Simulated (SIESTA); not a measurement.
Crystal: Cu3O2.

```
Cu O
1.0
    -2.02298    2.02298    3.67362
     2.02298   -2.02298    3.67362
     2.02298    2.02298   -3.67362
Cu O
3 2
Direct
  0.00000 0.00000 0.00000
  0.75000 0.25000 0.50000
  0.25000 0.75000 0.50000
  0.50000 0.00000 0.50000
  0.00000 0.50000 0.50000
```

The cell comes from a database or a generator and needn't be the stable form of this composition.

```yaml
Program: SIESTA 5.4.2
Task: single point
Functional: PBEsol
Potentials_or_basis: PseudoDojo 0.4 standard (PBEsol files)
Basis: DZP (energy shift 0.003 Ry; two zetas on semicore shells)
Grid_cutoff: 800 Ry
Energy_shift: 0.003 Ry
k_mesh: 9 × 9 × 9
Occupations: fermi-dirac, width 0.05 eV
Spin: no spin polarisation
```

On this cell: pressure -4.9 GPa; largest force under 0.003 eV/Å; band gap on the k mesh none (metal or under the smearing width).

The same run follows on a disturbed copy (atoms moved at random, drawn with an rms of 0.05 Å):

```
CELL_PARAMETERS angstrom
-2.02298 2.02298 3.67362
2.02298 -2.02298 3.67362
2.02298 2.02298 -3.67362
ATOMIC_POSITIONS crystal
Cu 0.00865 0.01412 0.02382
Cu 0.73048 0.24780 0.48821
Cu 0.26341 0.75718 0.50910
O 0.50493 0.99627 0.50101
O 0.00846 0.50308 0.50020
```

Q: What does the disturbed cell give?

A: The energy (extrapolated to zero smearing) moves by +16.4 meV/atom; pressure -4.1 GPa; largest force 1.307 eV/Å; band gap on the k mesh none (metal or under the smearing width).

Forces on the atoms (eV/Å):
```
Cu  -0.553 -0.226  0.022
Cu   0.024  0.180  1.295
Cu   0.037 -0.044 -0.678
O    0.010  0.106  0.015
O    0.480 -0.015 -0.654
```

Stress tensor (GPa, compression positive):
```
-4.91 -0.08  0.10
-0.08 -3.41  0.15
 0.10  0.15 -4.03
```

Caveats: short orbitals over semicore shells can move pressures by several GPa; the basis of atomic orbitals isn't converged, which shifts pressures, moduli and gaps; an odd number of electrons without spin polarisation forces a metal; a magnetic or distorted state may lie lower; the run has no spin polarisation; semilocal functionals often make such compounds metallic where correlation or magnetic order opens a gap, which also shifts bond lengths.

Run times: of two timed runs behind this (PBEsol single point; inputs of 5 atoms), the shorter took 1.7 min of wall time and the longer 1.8 min, on one thread of Arm Neoverse V1. Launch command: `siesta Cu3O2.fdf > Cu3O2.out 2>&1`. The hosts were shared, so the times are rough.
